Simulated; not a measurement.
# Mg: energies, forces and stress near the listed structure

How do energy, forces, pressure and gap of Mg change under random distortions, further strains and shifts, distortions that keep the symmetry? Each case is one self-consistent run.

Program: an electronic-structure code. Level of theory: DFT PBE, scalar-relativistic, plane waves, PAW. These are calculated values, not measurements.

## (1) The system as given

The structure is cubic, space group Fm-3m (No. 225). Conventional cell: a = 4.489 Å, b = 4.489 Å, c = 4.489 Å, α = 90.00°, β = 90.00°, γ = 90.00°. Mg (site symmetry m-3m) is surrounded by 12 Mg at 3.17 Å.

Coordinates:

```cif
data_structure
_symmetry_space_group_name_H-M 'P 1'
_symmetry_Int_Tables_number 1
_cell_length_a 3.1739
_cell_length_b 3.1739
_cell_length_c 3.1739
_cell_angle_alpha 60.000
_cell_angle_beta 60.000
_cell_angle_gamma 60.000
_cell_volume 22.61
loop_
_atom_site_label
_atom_site_type_symbol
_atom_site_fract_x
_atom_site_fract_y
_atom_site_fract_z
_atom_site_occupancy
Mg1 Mg 0.00000 0.00000 0.00000 1
```

The structure comes from the Materials Project (structure only).

## (2) A change within a subgroup

The change: strain xx, yy, zz, yz, xz, xy = -3.6, -3.6, -3.6, -4.0, -4.0, -4.0 %.

File input.yaml:

```yaml
crystal:
  lattice:
    - [-0.17954048, 2.0732661354, 2.0732661354]
    - [2.0732661354, -0.17954048, 2.0732661354]
    - [2.0732661354, 2.0732661354, -0.17954048]
  atoms:
    - { symbol: Mg, position: [0.0, 0.0, 0.0] }
basis:
  ecutwfc: 420
kpoints:
  mp_grid: { grid: [15, 15, 15] }
hamiltonian:
  xc: pbe
scf:
  occupations: { method: gaussian, width: 0.1 }
output:
  forces: true
  stress: true
  eigenvalues: true
```

Launch:

```sh
> dft run input.yaml --threads 1 --pin off --max-ram 1331MiB --backend cpu --events-out ev --progress --plain --runs-dir out
```

The log of the run, shortened:

```text
Warning: RAYON_NUM_THREADS=1 ignored (pool sized by the plan → 1); use --threads N
[...]
Pseudopotentials: kind: paw
Pseudopotential: Mg, paw, valence charge 10, recommended cutoff 420 eV (normal), Mg.paw
Functional definition: PBE
[...]
Crystal: 1 atoms, lattice volume = 20.133 Å³
Basis set: ecut = 420 eV, 391 PW (Γ), exchange–correlation on 40×40×40 points (8 copies of the dense FFT grid, shifted against one another)
Bands: 9, of which v1, the nominal top of the filled ones, is band 5 counted from 1 (4 counted from 0)
Symmetry: 12 space group operations
Space group: R-3m (ITA 166), of the structure as read, at distance tolerance 2.7e-5 Å
k-points: 344 of 3375
[...]
SCF iter   1: F=—  HF=-1923.686117 eV  |F-HF|=—  |Δ(HF+E_count)|=         —  Δρ=7.73e-4  dr2=1.13e-4  ethr=1.77e-3  ⟨swp⟩=5.4  Hψ=21693  notcnv=0
[...]
SCF iter   6: F=-1923.686215 eV  HF=-1923.686215 eV  |F-HF|=0.00e0  |Δ(HF+E_count)|=  5.04e-10  Δρ=1.46e-7  dr2=2.56e-12  ethr=3.39e-11  ⟨swp⟩=1.2  Hψ=9372  notcnv=0
[...]
SCF converged after 6 iterations
Free energy (F): -1923.686215 eV
[...]
E sigma→0 (E₀):  -1923.684910 eV
Entropy (-TS):   -0.002610 eV (-2.610 meV/atom)
Fermi energy:    6.776643 eV
[...]
--- Forces (eV/Å), atoms counted from 1 ---
  atom   1  Mg    -0.00000000    -0.00000000     0.00000000
[...]
--- Stress (GPa, compression-positive) ---
        7.252452       2.935274       2.935274
        2.935274       7.252452       2.935274
        2.935274       2.935274       7.252452
  P = ⅓ Tr σ = 7.2525 GPa (72.525 kbar)
--- Band table (eV; the first three rows and the last of 344) ---
  k-point 0: bands = ["-69.0258", "-35.7522", "-35.7522", "-35.7447", "-0.7226", "18.7850", "18.7850", "21.2946", "21.3412"]
[...]
```

Wall time 5.7 s (1 thread of an x86-64 CPU, shared host); peak memory 0.35 GiB.

## (3) Variant: ecutrho_ratio 9

input.yaml: that of step 2 with these lines changed.

```diff
@@ -9,2 +9,3 @@
   ecutwfc: 420
+  ecutrho_ratio: 9
 kpoints:
@@ -17,3 +18,3 @@
   forces: true
+  eigenvalues: true
   stress: true
-  eigenvalues: true
```

Launch:

```sh
> dft run input.yaml --threads 1 --pin off --max-ram 1331MiB --backend cpu --events-out ev --progress --plain --runs-dir out
```

The log of the run, shortened:

```text
Warning: RAYON_NUM_THREADS=1 ignored (pool sized by the plan → 1); use --threads N
[...]
[... 3 set-up lines as earlier in the session ...]
[...]
Crystal: 1 atoms, lattice volume = 20.133 Å³
Basis set: ecut = 420 eV, 391 PW (Γ), exchange–correlation on 60×60×60 points (8 copies of the dense FFT grid, shifted against one another)
Bands: 9, of which v1, the nominal top of the filled ones, is band 5 counted from 1 (4 counted from 0)
[... 2 set-up lines as earlier in the session ...]
k-points: 344 of 3375
[...]
SCF iter   1: F=—  HF=-1923.686084 eV  |F-HF|=—  |Δ(HF+E_count)|=         —  Δρ=7.58e-4  dr2=1.07e-4  ethr=1.77e-3  ⟨swp⟩=5.3  Hψ=21628  notcnv=0
[...]
SCF iter   6: F=-1923.686219 eV  HF=-1923.686219 eV  |F-HF|=1.26e-9  |Δ(HF+E_count)|=   4.54e-9  Δρ=2.81e-6  dr2=6.56e-10  ethr=1.12e-10  ⟨swp⟩=1.9  Hψ=10625  notcnv=0
[...]
SCF converged after 6 iterations
Free energy (F): -1923.686219 eV
[...]
E sigma→0 (E₀):  -1923.684914 eV
Entropy (-TS):   -0.002610 eV (-2.610 meV/atom)
Fermi energy:    6.776636 eV
[...]
--- Forces (eV/Å), atoms counted from 1 ---
  atom   1  Mg    -0.00000000    -0.00000000     0.00000000
[...]
--- Stress (GPa, compression-positive) ---
        7.252382       2.935266       2.935266
        2.935266       7.252382       2.935266
        2.935266       2.935266       7.252382
  P = ⅓ Tr σ = 7.2524 GPa (72.524 kbar)
--- Band table (eV; the first three rows and the last of 344) ---
  k-point 0: bands = ["-69.0259", "-35.7524", "-35.7524", "-35.7449", "-0.7226", "18.7850", "18.7850", "21.2946", "21.3412"]
[...]
```

Run time: 7.3 s. Hardware: 1 thread of an x86-64 CPU, shared host; peak memory 0.36 GiB.

| run | ending | energy change | pressure (GPa) | gap (eV) | force (eV/Å) | cycles | time |
| --- | --- | --- | --- | --- | --- | --- | --- |
| step 2 | converged | 0 | 7.3 | 0.00 | 0.00 | 6 | 5.7 s |
| variant | converged | 0.0 meV/atom | 7.3 | 0.00 | 0.00 | 6 | 7.3 s |

Changing the numerical grids leaves the energy as it was (0.0 meV/atom).

## (4) Random moves and strain, cell strained

Against the listed cell: strain xx, yy, zz, yz, xz, xy = -1.8, +0.3, -0.5, +3.0, +2.4, -1.9 %.

File input.yaml:

```yaml
crystal:
  lattice:
    - [0.0099644966, 2.3185408736, 2.3009459066]
    - [2.2569360464, 0.024125752, 2.2867846512]
    - [2.1605676938, 2.2080112656, 0.1204941046]
  atoms:
    - { symbol: Mg, position: [0.0, 0.0, 0.0] }
basis:
  ecutwfc: 420
kpoints:
  mp_grid: { grid: [14, 14, 14] }
hamiltonian:
  xc: pbe
scf:
  occupations: { method: gaussian, width: 0.1 }
output:
  forces: true
  stress: true
  eigenvalues: true
  populations: true
```

Launch:

```sh
> dft run input.yaml --threads 1 --pin off --max-ram 1331MiB --backend cpu --events-out ev --progress --plain --runs-dir out
```

The log of the run, shortened:

```text
Warning: RAYON_NUM_THREADS=1 ignored (pool sized by the plan → 1); use --threads N
[...]
[... 3 set-up lines as earlier in the session ...]
[...]
Crystal: 1 atoms, lattice volume = 22.121 Å³
Basis set: ecut = 420 eV, 437 PW (Γ), exchange–correlation on 48×48×48 points (8 copies of the dense FFT grid, shifted against one another)
Bands: 9, of which v1, the nominal top of the filled ones, is band 5 counted from 1 (4 counted from 0)
Symmetry: 2 space group operations
Space group: P-1 (ITA 2), of the structure as read, at distance tolerance 2.8e-5 Å
k-points: 1376 of 2744
[...]
SCF iter   1: F=—  HF=-1923.772028 eV  |F-HF|=—  |Δ(HF+E_count)|=         —  Δρ=4.48e-4  dr2=2.18e-5  ethr=1.77e-3  ⟨swp⟩=5.4  Hψ=86487  notcnv=0
[...]
SCF iter   6: F=-1923.772151 eV  HF=-1923.772151 eV  |F-HF|=1.40e-10  |Δ(HF+E_count)|=   7.59e-9  Δρ=1.14e-6  dr2=2.25e-10  ethr=2.34e-10  ⟨swp⟩=2.2  Hψ=41115  notcnv=0
[...]
SCF converged after 6 iterations
Free energy (F): -1923.772151 eV
[...]
E sigma→0 (E₀):  -1923.771090 eV
Entropy (-TS):   -0.002122 eV (-2.122 meV/atom)
Fermi energy:    5.926523 eV
[...]
--- Forces (eV/Å), atoms counted from 1 ---
  atom   1  Mg     0.00000000     0.00000000     0.00000000
[...]
--- Stress (GPa, compression-positive) ---
        1.812909       1.329391      -1.698603
        1.329391       1.931945      -1.636460
       -1.698603      -1.636460       2.191423
  P = ⅓ Tr σ = 1.9788 GPa (19.788 kbar)
--- Band table (eV; the first three rows and the last of 1376) ---
  k-point 0: bands = ["-69.9787", "-36.7164", "-36.7152", "-36.7074", "-1.1333", "17.6869", "18.0453", "19.7046", "19.7780"]
[...]
--- Löwdin populations: 1 site ---
  site symbol       q [e]
     0     Mg      9.4790
  spilling = 0.052098 (of n_electrons = 10.000000)
```

It took 40 s on 1 thread of an x86-64 CPU, shared host; peak memory 0.55 GiB.

Site by site:

| atom | Löwdin electrons |
| --- | --- |
| Mg1 | 9.48 |

The Löwdin counts miss 0.52 of the 10 electrons, which the atomic orbitals do not span, so they are no charges.

## (5) Variant: xc lda, preconditioner none

input.yaml: that of step 4 with these lines changed.

```diff
@@ -12,9 +12,9 @@
 hamiltonian:
-  xc: pbe
+  xc: lda
 scf:
   occupations: { method: gaussian, width: 0.1 }
+  mixing: { preconditioner: none }
 output:
   forces: true
+  eigenvalues: true
   stress: true
-  eigenvalues: true
-  populations: true
```

Launch:

```sh
> dft run input.yaml --threads 1 --pin off --max-ram 1331MiB --backend cpu --events-out ev --progress --plain --runs-dir out
```

The log of the run, shortened:

```text
Warning: RAYON_NUM_THREADS=1 ignored (pool sized by the plan → 1); use --threads N
[...]
[... 2 set-up lines as earlier in the session ...]
Functional definition: SPW92
[...]
Crystal: 1 atoms, lattice volume = 22.121 Å³
Basis set: ecut = 420 eV, 437 PW (Γ)
Bands: 9, of which v1, the nominal top of the filled ones, is band 5 counted from 1 (4 counted from 0)
[... 2 set-up lines as earlier in the session ...]
k-points: 1376 of 2744
[...]
SCF iter   1: F=—  HF=-1901.581911 eV  |F-HF|=—  |Δ(HF+E_count)|=         —  Δρ=6.43e-3  dr2=3.06e-3  ethr=1.77e-3  ⟨swp⟩=5.4  Hψ=87219  notcnv=0
[...]
SCF iter   6: F=-1901.578129 eV  HF=-1901.578129 eV  |F-HF|=2.52e-11  |Δ(HF+E_count)|=  7.68e-10  Δρ=3.56e-7  dr2=3.01e-11  ethr=2.87e-11  ⟨swp⟩=2.1  Hψ=32203  notcnv=0
[...]
SCF converged after 6 iterations
Free energy (F): -1901.578129 eV
[...]
E sigma→0 (E₀):  -1901.577074 eV
Entropy (-TS):   -0.002110 eV (-2.110 meV/atom)
Fermi energy:    5.734877 eV
[...]
--- Forces (eV/Å), atoms counted from 1 ---
  atom   1  Mg     0.00000000     0.00000000     0.00000000
[...]
--- Stress (GPa, compression-positive) ---
       -0.480074       1.219729      -1.556303
        1.219729      -0.375211      -1.455621
       -1.556303      -1.455621      -0.117703
  P = ⅓ Tr σ = -0.3243 GPa (-3.243 kbar)
--- Band table (eV; the first three rows and the last of 1376) ---
  k-point 0: bands = ["-69.5167", "-36.9272", "-36.9261", "-36.9176", "-1.3154", "17.4411", "17.7981", "19.3434", "19.5120"]
[...]
```

Wall time 27 s (1 thread of an x86-64 CPU, shared host); peak memory 0.56 GiB.

| run | ending | energy change | pressure (GPa) | gap (eV) | force (eV/Å) | cycles | time |
| --- | --- | --- | --- | --- | --- | --- | --- |
| step 4 | converged | - | 2.0 | 0.00 | 0.00 | 6 | 40 s |
| variant | converged | not comparable | -0.3 | 0.00 | 0.00 | 6 | 27 s |

After a change of functional the difference of the totals has no physical meaning; the pressure goes from 2.0 to -0.3 GPa. At this fixed cell a lower pressure means that this functional prefers a smaller volume than the reference. Cost: 27 s against 40 s.

(Continued in part 2 of 2.)
